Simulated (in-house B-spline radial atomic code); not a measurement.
# Ac⁸⁸⁺: starting-point dependence of G0W0 and RPA

Question: which mean-field start gives which removal energy for Ac⁸⁸⁺, before and after G0W0?

Program: an in-house B-spline radial atomic code, version 1. Level of theory: RPA, second order, AC-SOSEX and G0W0 (contour deformation) on a scalar-relativistic mean field, all electrons; no spin-orbit coupling, Breit or QED terms, no two-electron picture change. These are calculated values, not measurements, unless marked.

### 1 Starting point

```
element               : actinium (Z = 89)
charge                : +88
electrons             : 1
configuration         : 1s1
next ion, run as well : bare nucleus
Hamiltonian           : scalar-relativistic (spin-free one-electron X2C), finite nucleus
starts                : Hartree-Fock, BLYP, ωB97X
```

The outer shells:

Ac88+
```
1s [↑ ]
```

### 2 The run with the Hartree-Fock start

The run's settings:

```ini
Z = 89
electrons = 1.0
configuration = 1s1
hamiltonian = x2c
method = hf
lmax = 9
rms_radius = 5.669742287528599
spin_polarised = True
box_radius = 1.38
intervals = 58
```

Run with:

```sh
python run_gw.py task.json out
```

One command runs all members of the session, one after another, from task.json.

Results of the run (chosen fields of its result record, rounded):

```text
{
  "status": "converged",
  "energies [hartree]": {
    "mean_field": -4494.406233,
    "exx_total": -4494.406233,
    "exchange": -36.72713041,
    "rpa": -0.048050325,
    "rpa_summed": -0.047982773,
    "direct_second_order": -0.048153677,
    "second_order_exchange": 0.04815362,
    "sosex": 0.048050832
  },
  "rpa_by_multipole [hartree]": [-0.0223035, -0.0203585, -0.00331093, -0.00105269, -0.000452959, -0.000231871, -0.00012799, -7.50855e-05, -4.42271e-05, -2.50049e-05],
  "polarisability [bohr^3: independent particles, RPA]": [4.18327e-08, 4.17282e-08],
  "gap [hartree]": 3355.127,
  "levels [hartree]": [
    {"name": "1s up", "occ": 1, "e": -4494.406, "sx": -73.45426, "vxc": -73.45426, "sc": 0.02886159, "z": 0.9999661, "qp": -4494.378, "tail": -0.0001435658},
    {"name": "1s down", "occ": 0, "e": -4421.08, "sx": 0.0, "vxc": -3.637979e-12, "sc": -0.2210589, "z": 0.9999664, "qp": -4421.302, "tail": -0.0001435919}
  ],
  "ion_energies [hartree]": {"mean_field": 0.0, "exx_total": 0.0, "exchange": 0.0, "rpa": 0.0, "rpa_summed": 0.0, "direct_second_order": 0.0, "second_order_exchange": 0.0, "sosex": 0.0}
}
```

Wall time 0.7 s (1 thread, shared host).

In the record, exx_total is the Hartree-Fock functional on the start's orbitals, rpa_summed the RPA energy up to lmax and rpa the same with the tail beyond it, gap the smallest same-spin excitation energy of the start. For a level, e is the start's value, sx and sc the exchange and correlation self-energies, vxc the start's own term, z the quasi-particle weight, and qp = e + sx − vxc + sc + tail. Deeper levels of weight under 0.85 meet poles of the self-energy and are not shown.

Highest level 1s↑: -122299.02 eV in the start, -122298.24 eV after G0W0, weight 1.00.

The largest part of the RPA energy comes from multipole 0 (46 % of the sum).

### 3 The run with the BLYP start

Settings: those of step 2 with these lines changed.

```diff
@@ -4,3 +4,3 @@
 hamiltonian = x2c
-method = hf
+method = b88,lyp
 lmax = 9
```

Result record:

```text
{
  "status": "converged",
  "energies [hartree]": {
    "mean_field": -4495.640377,
    "exx_total": -4494.400782,
    "exchange": -36.73070693,
    "rpa": -0.048429411,
    "rpa_summed": -0.048361895,
    "direct_second_order": -0.04853475,
    "second_order_exchange": 0.048534697,
    "sosex": 0.048429913
  },
  "rpa_by_multipole [hartree]": [-0.0225496, -0.0204808, -0.00331973, -0.00105423, -0.000453345, -0.000231984, -0.000128008, -7.5076e-05, -4.42113e-05, -2.49919e-05],
  "polarisability [bohr^3: independent particles, RPA]": [4.22984e-08, 4.21917e-08],
  "gap [hartree]": 3324.175,
  "levels [hartree]": [
    {"name": "1s up", "occ": 1, "e": -4468.737, "sx": -73.46141, "vxc": -47.79756, "sc": 0.03050449, "z": 0.999965, "qp": -4494.37, "tail": -0.0001435446},
    {"name": "1s down", "occ": 0, "e": -4421.077, "sx": 0.0, "vxc": -1.273293e-11, "sc": -0.2228716, "z": 0.9999658, "qp": -4421.3, "tail": -0.0001436354}
  ],
  "ion_energies [hartree]": {"mean_field": 0.0, "exx_total": 0.0, "exchange": 0.0, "rpa": 0.0, "rpa_summed": 0.0, "direct_second_order": 0.0, "second_order_exchange": 0.0, "sosex": 0.0}
}
```

Wall time 0.7 s (1 thread, shared host).

The 1s↑ level moves from -121600.53 to -122298.05 eV (weight 1.00).

### 4 The run with the ωB97X start

Settings: those of step 3 with these lines changed.

```diff
@@ -4,3 +4,3 @@
 hamiltonian = x2c
-method = b88,lyp
+method = wb97x
 lmax = 9
```

Result record:

```text
{
  "status": "converged",
  "energies [hartree]": {
    "mean_field": -4497.114899,
    "exx_total": -4494.399921,
    "exchange": -36.74203603,
    "rpa": -0.048366388,
    "rpa_summed": -0.048298839,
    "direct_second_order": -0.04847132,
    "second_order_exchange": 0.048471268,
    "sosex": 0.048366896
  },
  "rpa_by_multipole [hartree]": [-0.0224981, -0.0204687, -0.00331966, -0.00105443, -0.000453476, -0.000232066, -0.00012806, -7.51094e-05, -4.42322e-05, -2.5004e-05],
  "polarisability [bohr^3: independent particles, RPA]": [4.21482e-08, 4.20421e-08],
  "gap [hartree]": 3327.505,
  "levels [hartree]": [
    {"name": "1s up", "occ": 1, "e": -4473.272, "sx": -73.48407, "vxc": -52.35664, "sc": 0.03010011, "z": 0.9999652, "qp": -4494.37, "tail": -0.0001436104},
    {"name": "1s down", "occ": 0, "e": -4421.066, "sx": 0.0, "vxc": 5.09317e-11, "sc": -0.2223861, "z": 0.9999659, "qp": -4421.288, "tail": -0.0001436613}
  ],
  "ion_energies [hartree]": {"mean_field": 0.0, "exx_total": 0.0, "exchange": 0.0, "rpa": 0.0, "rpa_summed": 0.0, "direct_second_order": 0.0, "second_order_exchange": 0.0, "sosex": 0.0}
}
```

Wall time 0.9 s (1 thread, shared host).

G0W0 moves 1s↑ down by 574 eV, to -122298.04 eV.

### 5 Comparison

```
       start  level  mean field (eV)   G0W0 (eV)  weight  RPA (hartree)  RPA+SOSEX (hartree)  α, direct RPA (bohr³)   time  miss (eV)
Hartree-Fock    1s↑       -122299.02  -122298.24   1.000       -0.04805              0.00000              4.173e-08  0.7 s       +235
        BLYP    1s↑       -121600.53  -122298.05   1.000       -0.04843              0.00000              4.219e-08  0.7 s       +235
       ωB97X    1s↑       -121723.95  -122298.04   1.000       -0.04837              0.00000              4.204e-08  0.9 s       +235
```

The miss is the G0W0 removal energy (the level with its sign changed) less the tabulated theoretical ionisation energy, 122063 eV. Times are single runs on a shared host.

Removal energy from total energies of the two species (eV):

| start | mean field | HF functional | RPA | RPA+SOSEX | second order |
| --- | --- | --- | --- | --- | --- |
| Hartree-Fock | 122299.0 | 122299.0 | 122300.3 | 122299.0 | 122299.0 |
| BLYP | 122332.6 | 122298.9 | 122300.2 | 122298.9 | 122298.9 |
| ωB97X | 122372.7 | 122298.9 | 122300.2 | 122298.9 | 122298.9 |

### 6 Results

```
                                          quantity                                                          value
   highest level, mean field (range over the runs)                                    -122299.02 to -121600.53 eV
         highest level, G0W0 (range over the runs)                                    -122298.24 to -122298.04 eV
                            RPA correlation energy                                   -0.04843 to -0.04805 hartree
                                         RPA+SOSEX                                                 0.0000 hartree
tabulated theoretical ionisation energy (1s shell)  122063 eV (NIST Atomic Spectra Database, ionization energies)
               G0W0 removal energy less that value                                                        +235 eV
```

What this shows: Across the starts the mean-field level varies by 698 eV and the G0W0 level by 0.21 eV (0.029 % as much). Without exact exchange the level is bound too weakly, and G0W0 lowers it by 698 eV. The RPA energy is largest in size on BLYP and smallest on Hartree-Fock, 0.78 % apart. The tabulated theoretical ionisation energy is 122063 eV. G0W0 is off by about +235 eV (+0.19 %) in every run shown, whatever the start. As differences of total energies the mean miss over the starts is 272 eV for mean field, 237 eV for RPA, 236 eV for RPA+SOSEX. With one electron the exact correlation energy is zero; what RPA gives is self-correlation, which SOSEX cancels.
